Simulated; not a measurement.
# AlN with one N vacancy: an atom moving towards a vacancy, part 3 of 4

How does the energy of AlN with one N vacancy (15 atoms in the cell, cell charge +3) change over two coordinates at once? A grid of runs gives the map.

DFT LDA, scalar-relativistic, plane waves, PAW.

## 6. N vacancy, atom 9 moved a little way towards it, host rigid

File input.yaml:

```yaml
crystal:
  lattice:
    - [-4.0109247379, 4.0109247379, 0.0]
    - [-4.0109247379, 0.0, 4.0109247379]
    - [0.0, 4.0109247379, 4.0109247379]
  atoms:
    - { symbol: Al, position: [0.75, 0.75, 0.75] }
    - { symbol: Al, position: [0.25, 0.75, 0.75] }
    - { symbol: Al, position: [0.75, 0.25, 0.75] }
    - { symbol: Al, position: [0.75, 0.75, 0.25] }
    - { symbol: Al, position: [0.25, 0.25, 0.75] }
    - { symbol: Al, position: [0.25, 0.75, 0.25] }
    - { symbol: Al, position: [0.75, 0.25, 0.25] }
    - { symbol: Al, position: [0.25, 0.25, 0.25] }
    - { symbol: "N", position: [0.3375340468, 1.0124659532, 0.5124659532] }
    - { symbol: "N", position: [1.0, 0.5, 0.5] }
    - { symbol: "N", position: [1.0, 1.0, 0.0] }
    - { symbol: "N", position: [0.5, 0.5, 0.5] }
    - { symbol: "N", position: [0.5, 1.0, 0.0] }
    - { symbol: "N", position: [1.0, 0.5, 0.0] }
    - { symbol: "N", position: [0.5, 0.5, 0.0] }
total_charge: 3
basis:
  ecutwfc: 420
kpoints:
  mp_grid: { grid: [4, 4, 4] }
hamiltonian:
  xc: lda
  pseudopotentials: { kind: paw }
scf:
  occupations: { method: gaussian, width: 0.05 }
output:
  forces: true
  stress: true
  eigenvalues: true
  write_density: true
  write_potential: true
  elf: true
  volumetric_format: npy
```

Started as:

```bash
$ dft run input.yaml --threads 4 --pin off --max-ram 8192MiB --backend cpu --events-out ev --progress --plain --runs-dir out
```

The log of the run:

```text
Warning: RAYON_NUM_THREADS=4 ignored (pool sized by the plan → 4); use --threads N
[... 7 set-up lines as earlier in the session ...]
Crystal: 15 atoms, lattice volume = 129.052 Å³
Basis set: ecut = 420 eV, 2565 PW (Γ)
Bands: 43, of which v1, the nominal top of the filled ones, is band 28 counted from 1 (27 counted from 0)
Symmetry: 2 space group operations
Space group: Cm (ITA 8), of the structure as read, at distance tolerance 5.1e-5 Å
k-points: 24 of 64 (time reversal used)
[... 7 set-up lines as earlier in the session ...]
Initial density: superposition of atomic densities (neutral atoms scaled as one to the charged cell's electrons: chi_scale 0, normalization atom), corrected by the library's trained network
[... 2 set-up lines as earlier in the session ...]
SCF iter   1: F=—  HF=-6772.133996 eV  |F-HF|=—  |Δ(HF+E_count)|=         —  Δρ=7.95e-2  dr2=1.55e1  ethr=1.77e-3  ⟨swp⟩=7.8  Hψ=5500  notcnv=0  defer=102
preconditioner: auto → Resta (q_TF=auto, 2.374 Å⁻¹)  ε∞=4.1  [insulator: Δε(μ)=0.607 eV  Ē_g=13.873 eV  σ=0.050 eV  W_gap=1.00  n_scr=26 (ndim 8)  ℏωp=24.5 eV  f_vac=0.000  D(μ)=0.00/eV (n_scr^D=0)  ε∞_Penn≈4.1]
SCF iter   2: F=—  HF=-6768.237485 eV  |F-HF|=—  |Δ(HF+E_count)|=    3.90e0  Δρ=2.69e-2  dr2=2.81e0  ethr=1.77e-3  ⟨swp⟩=3.2  Hψ=2137  notcnv=0  defer=231
SCF iter   3: F=—  HF=-6767.466651 eV  |F-HF|=—  |Δ(HF+E_count)|=   7.71e-1  Δρ=8.78e-3  dr2=9.72e-2  ethr=1.77e-3  ⟨swp⟩=3.1  Hψ=1612  notcnv=0  defer=231
SCF iter   4: F=—  HF=-6767.444247 eV  |F-HF|=—  |Δ(HF+E_count)|=   2.24e-2  Δρ=2.29e-3  dr2=1.37e-2  ethr=1.74e-4  ⟨swp⟩=3.3  Hψ=1857  notcnv=0  defer=227
SCF iter   5: F=—  HF=-6767.441226 eV  |F-HF|=—  |Δ(HF+E_count)|=   3.02e-3  Δρ=4.85e-4  dr2=4.58e-4  ethr=2.44e-5  ⟨swp⟩=1.3  Hψ=922  notcnv=0  defer=227
SCF iter   6: F=—  HF=-6767.441086 eV  |F-HF|=—  |Δ(HF+E_count)|=   1.40e-4  Δρ=1.35e-4  dr2=4.00e-5  ethr=8.19e-7  ⟨swp⟩=2.3  Hψ=1437  notcnv=0  defer=227
SCF iter   7: F=—  HF=-6767.441078 eV  |F-HF|=—  |Δ(HF+E_count)|=   8.24e-6  Δρ=2.55e-5  dr2=1.69e-6  ethr=7.14e-8  ⟨swp⟩=2.3  Hψ=1282  notcnv=0  defer=227
SCF iter   8: F=-6767.441077 eV  HF=-6767.441077 eV  |F-HF|=1.44e-8  |Δ(HF+E_count)|=   3.39e-7  Δρ=4.15e-6  dr2=2.07e-8  ethr=1.79e-10  ⟨swp⟩=19.0  Hψ=9671  notcnv=0
SCF 1 converged in 8 iterations: F = -6767.441077 eV  dr2 = 2.07e-8
SCF converged after 8 iterations
Free energy (F): -6767.441077 eV
Harris-Foulkes:  -6767.441077 eV  (|F-HF|=1.44e-8)
Internal energy: -6767.436532 eV  (E = F + TS)
E sigma→0 (E₀):  -6767.438805 eV
Entropy (-TS):   -0.004546 eV (-0.303 meV/atom)
Fermi energy:    10.246623 eV
--- Per-component energies (eV) ---
  E_band       = 233.504762
  E_kinetic    = 1118.326733
  E_local      = -1391.726120  (includes V_loc(G=0)·N_el)
  E_nonlocal   = 404.148415
  E_hartree    = 516.328829
  E_xc         = -724.309131
  E_vxc        = -757.950488  (∫ρ·V_xc dr)
  E_paw        = -4372.518441  (= ΣΔE_a)
  E_vpaw       = -171.949933  (= ΣTr[D̂ρ^β])
  E_aug_tail   = 0.000616  (compensation charges beyond the density's cutoff)
  E_ewald      = -2318.693474
  E_core_change = 1.006041  (= ΣΔE_core)
  E_smearing   = -0.004546  (= −TS)
  E_closure    = 0.000000  (closes the sum)
  E_deformation_potential = 64.170130  (in the stress; not in F)
  Σ components = -6767.441077   (vs F -6767.441077, Δ=0.00e0)
--- Forces (eV/Å), atoms counted from 1 ---
  atom   1  Al     3.24356272     1.74949186     0.00616480
  atom   2  Al    10.61101810     6.90379272    -0.68199992
  atom   3  Al    -0.07429926     0.07429926     2.97705389
  atom   4  Al     0.41583275    -0.41583275    -0.94942112
  atom   5  Al     0.51757756    -0.51757756     0.90486176
  atom   6  Al     0.06608368    -0.06608368    -2.99995219
  atom   7  Al    -1.74949186    -3.24356272     0.00616480
  atom   8  Al    -6.90379272   -10.61101810    -0.68199992
  atom   9  N     -6.96519473     6.96519473     0.23363224
  atom  10  N     -0.46610966    -1.12171454     1.97278139
  atom  11  N      1.12171454     0.46610966     1.97278139
  atom  12  N      0.71860517     0.33459598    -1.38431489
  atom  13  N     -0.33459598    -0.71860517    -1.38431489
  atom  14  N     -0.06293517     0.06293517     0.00285726
  atom  15  N     -0.13799286     0.13799286     0.00569498
  max |Σ_I F_I| component: 1.77e-5 eV/Å
--- Stress (GPa, compression-positive) ---
       49.589924      15.338507      -0.460279
       15.338507      49.589924       0.460279
       -0.460279       0.460279      35.951719
  P = ⅓ Tr σ = 45.0439 GPa (450.439 kbar)
--- Band table (eV; the first three rows and the last of 24) ---
  k-point 0: bands = ["-6.5485", "-3.8058", "-3.5160", "-3.5071", "-2.6937", "-2.5433", "-2.5001", "2.5404", "2.7795", "2.8259", "3.0909", "3.5884", "3.8334", "4.1974", "5.9915", "7.1939", "7.7637", "8.2916", "8.4207", "8.4768", "8.8044", "9.0968", "9.4801", "9.4848", "9.5622", "9.6239", "10.1217", "10.4312", "10.5038", "14.0036", "15.9896", "16.1195", "16.1309", "16.3788", "16.4899", "16.6894", "16.9307", "17.1308", "17.3112", "17.3209", "17.3633", "19.7928", "19.8786"]
  k-point 1: bands = ["-6.2467", "-4.3108", "-3.7102", "-3.3189", "-2.8667", "-2.7000", "-2.5469", "2.8924", "2.9904", "3.2787", "3.6153", "3.8457", "4.0692", "5.0440", "6.1973", "6.6423", "7.1529", "7.9102", "8.1907", "8.3349", "8.5000", "8.7194", "8.8627", "8.9494", "9.3319", "9.4784", "10.1300", "10.2829", "10.4087", "13.9257", "15.0495", "15.5316", "16.0630", "16.3795", "16.8931", "17.5085", "17.8298", "18.0133", "18.1648", "18.3258", "18.5191", "19.2562", "19.8769"]
  k-point 2: bands = ["-5.4512", "-5.3546", "-3.7568", "-3.1798", "-3.0322", "-2.7634", "-2.6793", "2.8201", "3.5587", "3.9546", "4.0192", "4.4759", "4.9433", "5.5992", "5.6771", "6.7123", "6.8856", "6.9386", "7.0897", "7.6890", "8.0390", "8.7468", "8.7632", "8.8057", "9.2000", "9.5811", "10.1310", "10.2426", "10.2666", "12.6498", "14.7279", "15.6932", "16.0588", "16.7541", "17.2641", "17.9312", "17.9815", "18.1982", "18.5264", "19.2894", "19.5958", "20.4421", "20.6553"]
  k-point 23: bands = ["-5.6758", "-5.0950", "-3.4213", "-3.1680", "-3.1443", "-3.0117", "-2.8141", "2.7466", "3.9604", "3.9741", "4.1778", "4.7252", "4.7959", "5.2899", "6.3061", "6.7235", "6.7630", "6.7954", "7.1063", "7.2081", "7.9263", "8.5045", "8.8176", "8.8419", "9.4238", "9.4818", "9.7274", "9.7541", "10.5479", "12.6824", "14.8981", "15.8394", "16.3900", "17.4744", "17.7327", "17.8515", "17.9873", "18.0513", "18.1763", "19.5462", "19.7585", "20.1977", "20.6727"]
```

Wall time 8.8 s (4 threads of Arm Neoverse N1, shared host); peak memory 0.45 GiB.

Axes a, b and c in the maps are those of this run's conventional cell (a, b, c = 9.825, 5.672, 5.672 Å).

Density in a lattice plane of the grid's cell (edges 9.82 and 5.67 Å, at 0.000 of the third edge), which holds Al and N.

Values in e/Å³, 6 rows by 12 columns:
```
0.54 0.14 0.15 0.09 0.20 0.76 0.54 0.14 0.15 0.09 0.20 0.76
0.55 0.76 0.20 0.08 0.15 0.15 0.55 0.76 0.20 0.08 0.15 0.15
3.55 0.78 0.15 0.18 0.16 0.78 3.60 0.79 0.15 0.18 0.16 0.78
0.54 0.15 0.16 0.09 0.22 0.77 0.54 0.15 0.16 0.09 0.22 0.77
0.55 0.76 0.22 0.08 0.15 0.14 0.55 0.76 0.22 0.08 0.15 0.14
3.52 0.78 0.16 0.18 0.16 0.77 3.57 0.78 0.16 0.18 0.16 0.77
```
Columns run along the first of these edges and rows up along the second, over one cell in 12 and 6 even steps from the bottom left corner. Atoms in the plane (fractional): Al at (0.75, 0.25), Al at (0.75, 0.75), Al at (0.25, 0.25), Al at (0.25, 0.75), N at (0.50, 1.00), N at (0.00, 0.00), N at (0.50, 0.50), N at (0.00, 0.50).

ELF in the same plane.

Values, 6 rows by 12 columns:
```
0.64 0.11 0.10 0.01 0.22 0.78 0.64 0.11 0.10 0.01 0.21 0.78
0.65 0.77 0.23 0.02 0.17 0.13 0.65 0.77 0.24 0.02 0.17 0.13
0.00 0.78 0.18 0.41 0.20 0.75 0.00 0.78 0.18 0.41 0.20 0.75
0.64 0.13 0.19 0.03 0.34 0.77 0.64 0.13 0.19 0.03 0.33 0.77
0.66 0.75 0.33 0.02 0.16 0.10 0.66 0.75 0.33 0.03 0.16 0.10
0.01 0.76 0.18 0.22 0.10 0.76 0.00 0.76 0.17 0.22 0.10 0.76
```
Columns run along the first of these edges and rows up along the second, over one cell in 12 and 6 even steps from the bottom left corner. Atoms in the plane (fractional): Al at (0.75, 0.25), Al at (0.75, 0.75), Al at (0.25, 0.25), Al at (0.25, 0.75), N at (0.50, 1.00), N at (0.00, 0.00), N at (0.50, 0.50), N at (0.00, 0.50).

Both are smooth fields of the valence electrons: close to the nuclei they are not physical.

Maxima of ELF outside the ion cores: 0.90 on the N–Al line, 0.6 Å from N; 0.85 in the shell around N, 0.7 Å from N; 0.84 beside N, off the lines to its neighbours, 0.6 Å from N.

## 7. A run with other settings

Edit input.yaml of step 6 so:

```diff
@@ -23,3 +23,3 @@
 basis:
-  ecutwfc: 420
+  ecutwfc: "400 K"
 kpoints:
@@ -31,9 +31,6 @@
   occupations: { method: gaussian, width: 0.05 }
+  max_iter: 50
 output:
   forces: true
+  eigenvalues: true
   stress: true
-  eigenvalues: true
-  write_density: true
-  write_potential: true
-  elf: true
-  volumetric_format: npy
```

Started as:

```bash
$ dft run input.yaml --threads 4 --pin off --max-ram 8192MiB --backend cpu --events-out ev --progress --plain --runs-dir out
```

The log of the run:

```text
Error: inconsistent input (basis.ecutwfc, kpoints): the smallest per-k basis holds n_pw = 0 plane waves (k-point 1, counted from 0 among those solved) but the deck needs at least 29 band(s) per channel, and no run solves more bands than the smallest per-k basis has plane waves; raise basis.ecutwfc until the smallest per-k basis, which caps the automatic band count, holds at least 29 plane waves
```

It took 0.12 s on 4 threads of Arm Neoverse N1, shared host; peak memory 0.073 GiB.

## 8. Why it ended so

The run ended at the input check. The line that matters: «inconsistent input (basis.ecutwfc, kpoints): the smallest per-k basis holds n_pw = 0 plane waves (k-point 1, counted from 0 among those solved) but the deck needs at least 29 band(s) per channel ...»

The suspect setting: basis.ecutwfc is 400 K. A slip in the unit of the value. At this value the smallest basis holds 0 plane waves, fewer than the 29 bands to be solved.

The cure: set basis.ecutwfc to 420.

## 9. The grid

Atoms count from 1 in the order of the input.

An atom moved over a plane that holds its own site and a neighbouring vacancy.

The axes are (1) path of N9 from its site (0) to the vacancy (1), 2.836 Å: 11 values from −0.125 to 1.125; (2) shift of N9 across the path, along [0 0 1]: 9 values from −0.500 Å.

Nothing else is relaxed (all other atoms held at the sites of the perfect crystal). Points are written as (first, second).

Of the runs on the grid, 8 are shown in the steps below; the others differ only in the two coordinates.

## 10. Point (0.375, −0.500 Å)

Edit input.yaml of step 6 so:

```diff
@@ -14,3 +14,3 @@
     - { symbol: Al, position: [0.25, 0.25, 0.25] }
-    - { symbol: "N", position: [0.3375340468, 1.0124659532, 0.5124659532] }
+    - { symbol: "N", position: [0.3748297659, 0.9376702341, 0.4376702341] }
     - { symbol: "N", position: [1.0, 0.5, 0.5] }
```

Started as:

```bash
$ dft run input.yaml --threads 4 --pin off --max-ram 8192MiB --backend cpu --events-out ev --progress --plain --runs-dir out
```

The log of the run:

```text
Warning: RAYON_NUM_THREADS=4 ignored (pool sized by the plan → 4); use --threads N
[... 7 set-up lines as earlier in the session ...]
Crystal: 15 atoms, lattice volume = 129.052 Å³
Basis set: ecut = 420 eV, 2565 PW (Γ)
Bands: 43, of which v1, the nominal top of the filled ones, is band 28 counted from 1 (27 counted from 0)
[... 2 set-up lines as earlier in the session ...]
k-points: 24 of 64 (time reversal used)
[... 10 set-up lines as earlier in the session ...]
SCF iter   1: F=—  HF=-6770.110297 eV  |F-HF|=—  |Δ(HF+E_count)|=         —  Δρ=7.60e-2  dr2=1.38e1  ethr=1.77e-3  ⟨swp⟩=7.8  Hψ=5520  notcnv=0  defer=102
preconditioner: auto → Resta (q_TF=auto, 2.374 Å⁻¹)  ε∞=4.2  [insulator: Δε(μ)=0.601 eV  Ē_g=13.745 eV  σ=0.050 eV  W_gap=0.66  n_scr=26 (ndim 8)  ℏωp=24.5 eV  f_vac=0.000  D(μ)=1.15/eV (n_scr^D=0)  ε∞_Penn≈4.2]
SCF iter   2: F=—  HF=-6766.754900 eV  |F-HF|=—  |Δ(HF+E_count)|=    3.36e0  Δρ=2.58e-2  dr2=2.36e0  ethr=1.77e-3  ⟨swp⟩=3.1  Hψ=2130  notcnv=0  defer=224
preconditioner: auto → Kerker (q_TF=auto, 2.374 Å⁻¹)  [metal: Δε(μ)=0.044 eV  Ē_g=13.259 eV  σ=0.050 eV  W_gap=0.45  n_scr=26 (ndim 8)  ℏωp=24.5 eV  f_vac=0.000  D(μ)=2.09/eV (n_scr^D=14)]
SCF iter   3: F=—  HF=-6766.094777 eV  |F-HF|=—  |Δ(HF+E_count)|=   6.60e-1  Δρ=1.13e-2  dr2=3.77e-1  ethr=1.77e-3  ⟨swp⟩=3.0  Hψ=1567  notcnv=0  defer=225
SCF iter   4: F=—  HF=-6765.980560 eV  |F-HF|=—  |Δ(HF+E_count)|=   1.14e-1  Δρ=5.48e-3  dr2=4.56e-2  ethr=6.73e-4  ⟨swp⟩=2.9  Hψ=1571  notcnv=0  defer=221
SCF iter   5: F=—  HF=-6765.964866 eV  |F-HF|=—  |Δ(HF+E_count)|=   1.57e-2  Δρ=1.29e-3  dr2=3.19e-3  ethr=8.15e-5  ⟨swp⟩=2.8  Hψ=1554  notcnv=0  defer=221
SCF iter   6: F=—  HF=-6765.963777 eV  |F-HF|=—  |Δ(HF+E_count)|=   1.09e-3  Δρ=4.78e-4  dr2=4.37e-4  ethr=5.69e-6  ⟨swp⟩=2.6  Hψ=1505  notcnv=0  defer=221
SCF iter   7: F=—  HF=-6765.963694 eV  |F-HF|=—  |Δ(HF+E_count)|=   8.22e-5  Δρ=1.20e-4  dr2=3.80e-5  ethr=7.80e-7  ⟨swp⟩=2.0  Hψ=1219  notcnv=0  defer=221
SCF iter   8: F=—  HF=-6765.963686 eV  |F-HF|=—  |Δ(HF+E_count)|=   8.22e-6  Δρ=3.47e-5  dr2=2.30e-6  ethr=6.79e-8  ⟨swp⟩=2.5  Hψ=1361  notcnv=0  defer=221
SCF iter   9: F=—  HF=-6765.963685 eV  |F-HF|=—  |Δ(HF+E_count)|=   7.58e-7  Δρ=9.45e-6  dr2=2.48e-7  ethr=4.11e-9  ⟨swp⟩=2.4  Hψ=1402  notcnv=0  defer=221
SCF iter  10: F=-6765.963685 eV  HF=-6765.963685 eV  |F-HF|=1.63e-8  |Δ(HF+E_count)|=   8.15e-8  Δρ=2.51e-6  dr2=1.98e-8  ethr=1.79e-10  ⟨swp⟩=20.0  Hψ=9028  notcnv=0
SCF 1 converged in 10 iterations: F = -6765.963685 eV  dr2 = 1.98e-8
SCF converged after 10 iterations
Free energy (F): -6765.963685 eV
Harris-Foulkes:  -6765.963685 eV  (|F-HF|=1.63e-8)
Internal energy: -6765.959927 eV  (E = F + TS)
E sigma→0 (E₀):  -6765.961806 eV
Entropy (-TS):   -0.003758 eV (-0.251 meV/atom)
Fermi energy:    10.563444 eV
--- Per-component energies (eV) ---
  E_band       = 233.282418
  E_kinetic    = 1121.140847
  E_local      = -1428.540689  (includes V_loc(G=0)·N_el)
  E_nonlocal   = 405.508178
  E_hartree    = 533.143557
  E_xc         = -725.089018
  E_vxc        = -758.908668  (∫ρ·V_xc dr)
  E_paw        = -4372.761956  (= ΣΔE_a)
  E_vpaw       = -172.205414  (= ΣTr[D̂ρ^β])
  E_aug_tail   = 0.000616  (compensation charges beyond the density's cutoff)
  E_ewald      = -2300.367503
  E_core_change = 1.006041  (= ΣΔE_core)
  E_smearing   = -0.003758  (= −TS)
  E_closure    = 0.000000  (closes the sum)
  E_deformation_potential = 64.170130  (in the stress; not in F)
  Σ components = -6765.963685   (vs F -6765.963685, Δ=0.00e0)
--- Forces (eV/Å), atoms counted from 1 ---
  atom   1  Al     3.12061088     2.40564245     0.06264547
  atom   2  Al     9.92971871     7.73501483     3.26836702
  atom   3  Al     0.21170174    -0.21170174     3.14823675
  atom   4  Al    -0.26962805     0.26962805    -3.02854368
  atom   5  Al     0.08336510    -0.08336510     2.30487165
  atom   6  Al    -0.15840211     0.15840211    -3.02605887
  atom   7  Al    -2.40564245    -3.12061088     0.06264547
  atom   8  Al    -7.73501483    -9.92971871     3.26836702
  atom   9  N     -3.74345011     3.74345011    -0.14529469
  atom  10  N     -0.20147760    -0.26030851     0.57725037
  atom  11  N      0.26030851     0.20147760     0.57725037
  atom  12  N      2.07799862     1.06457114    -3.48162880
  atom  13  N     -1.06457114    -2.07799862    -3.48162880
  atom  14  N     -0.05115960     0.05115960    -0.02293905
  atom  15  N     -0.05434645     0.05434645    -0.08354631
  max |Σ_I F_I| component: 1.12e-5 eV/Å
--- Stress (GPa, compression-positive) ---
       49.714211      13.162339       2.122302
       13.162339      49.714211      -2.122302
        2.122302      -2.122302      46.523879
  P = ⅓ Tr σ = 48.6508 GPa (486.508 kbar)
--- Band table (eV; the first three rows and the last of 24) ---
  k-point 0: bands = ["-6.8723", "-4.4559", "-3.6203", "-3.2230", "-2.6480", "-2.4931", "-2.3100", "2.4249", "2.7071", "2.7411", "3.2481", "3.6548", "3.9040", "4.2940", "5.4650", "6.4120", "7.9840", "8.3306", "8.4549", "8.5467", "9.0604", "9.2537", "9.4517", "9.4557", "9.9958", "10.0035", "10.1452", "10.5403", "10.6185", "12.9447", "15.8314", "16.1579", "16.2574", "16.3502", "16.4331", "16.7776", "17.1959", "17.2306", "17.4220", "17.4563", "17.7098", "18.9996", "19.0417"]
  k-point 1: bands = ["-6.6206", "-4.7327", "-3.8685", "-3.2104", "-2.8110", "-2.5265", "-2.3597", "2.6367", "2.8412", "3.2782", "3.7097", "3.8606", "4.1443", "5.1312", "5.7112", "6.1263", "7.2428", "7.8357", "8.1554", "8.3899", "8.5662", "8.9231", "9.0133", "9.0817", "9.3331", "9.9860", "10.3385", "10.4608", "10.8218", "13.0769", "14.8243", "15.3630", "15.9796", "16.4230", "16.9365", "17.4517", "17.8211", "17.9988", "18.1683", "18.4345", "18.7048", "18.9944", "19.3678"]
  k-point 2: bands = ["-6.1952", "-5.2647", "-3.9975", "-3.2554", "-2.9218", "-2.5805", "-2.3664", "2.7108", "3.1240", "3.9366", "4.0990", "4.3665", "4.7593", "5.3358", "5.8159", "6.7311", "6.8575", "6.9495", "7.0230", "7.5361", "8.1605", "8.8259", "8.8894", "8.9674", "9.2026", "10.1961", "10.3407", "10.4388", "10.6326", "12.5492", "14.1581", "15.0113", "15.9168", "16.5556", "17.1855", "18.0082", "18.0646", "18.2993", "18.5646", "19.1632", "19.7717", "20.2059", "20.5835"]
  k-point 23: bands = ["-6.3241", "-5.0252", "-3.6311", "-3.3446", "-3.1682", "-2.7020", "-2.6175", "2.6063", "3.8625", "3.9357", "4.3070", "4.4566", "4.9128", "5.5807", "6.0095", "6.1582", "6.7767", "6.8351", "7.1975", "7.4827", "7.8251", "8.0982", "8.6541", "9.1606", "9.4341", "9.6535", "9.8529", "10.1088", "11.1086", "12.5764", "14.1150", "15.9406", "17.0352", "17.7315", "17.7792", "17.9046", "17.9372", "18.0924", "18.2678", "18.7215", "18.8525", "20.4553", "20.7266"]
```

Wall time 8.9 s (4 threads of Arm Neoverse N1, shared host); peak memory 0.46 GiB.

The maps below are laid out on this run's own conventional cell (a, b, c = 9.825, 5.672, 5.672 Å).

Density in a lattice plane of the grid's cell (edges 9.82 and 5.67 Å, at 0.750 of the third edge), which holds Al and N.

Ten even steps from '0' (0.05 e/Å³) to '9' (3.74 e/Å³):
```
000000000000000011000000
000000000000000267200000
000000000000001499400000
000000000000000267200000
000000000000000011000000
000000000000000000000000
000011000000000000000000
000267200000000000000000
001499400000000000000000
000267200000000000000000
000011000000000000000000
000000000000000000000000
```
Columns run along the first of these edges and rows up along the second, over one cell in 24 and 12 even steps from the bottom left corner. Atoms in the plane (fractional): Al at (0.25, 0.50), Al at (0.75, 0.00), Al at (0.00, 0.75), Al at (0.50, 0.25), Al at (0.00, 0.25), Al at (0.50, 0.75), Al at (0.25, 1.00), Al at (0.75, 0.50), N at (0.19, 0.25), N at (0.69, 0.75).

ELF in the same plane.

Values, 6 rows by 12 columns:
```
0.02 0.18 0.30 0.17 0.29 0.17 0.01 0.42 0.82 0.85 0.18 0.34
0.01 0.18 0.30 0.17 0.29 0.17 0.01 0.42 0.81 0.85 0.18 0.33
0.17 0.31 0.09 0.03 0.22 0.41 0.17 0.31 0.09 0.03 0.22 0.41
0.01 0.42 0.82 0.85 0.18 0.34 0.02 0.18 0.30 0.17 0.29 0.17
0.01 0.42 0.81 0.85 0.18 0.33 0.01 0.18 0.30 0.17 0.29 0.17
0.17 0.31 0.09 0.03 0.22 0.41 0.17 0.31 0.09 0.03 0.22 0.41
```
Columns run along the first of these edges and rows up along the second, over one cell in 12 and 6 even steps from the bottom left corner. Atoms in the plane (fractional): Al at (0.25, 0.50), Al at (0.75, 0.00), Al at (0.00, 0.75), Al at (0.50, 0.25), Al at (0.00, 0.25), Al at (0.50, 0.75), Al at (0.25, 1.00), Al at (0.75, 0.50), N at (0.19, 0.25), N at (0.69, 0.75).

Both are smooth fields of the valence electrons: close to the nuclei they are not physical.

The highest ELF values outside the cores: 0.91 on the N–Al line, 0.7 Å from N; 0.86 in the shell around N, 0.7 Å from N; 0.74 on the Al–Al line, 1.3 Å from Al.

(Part 3 of 4 ends here.)
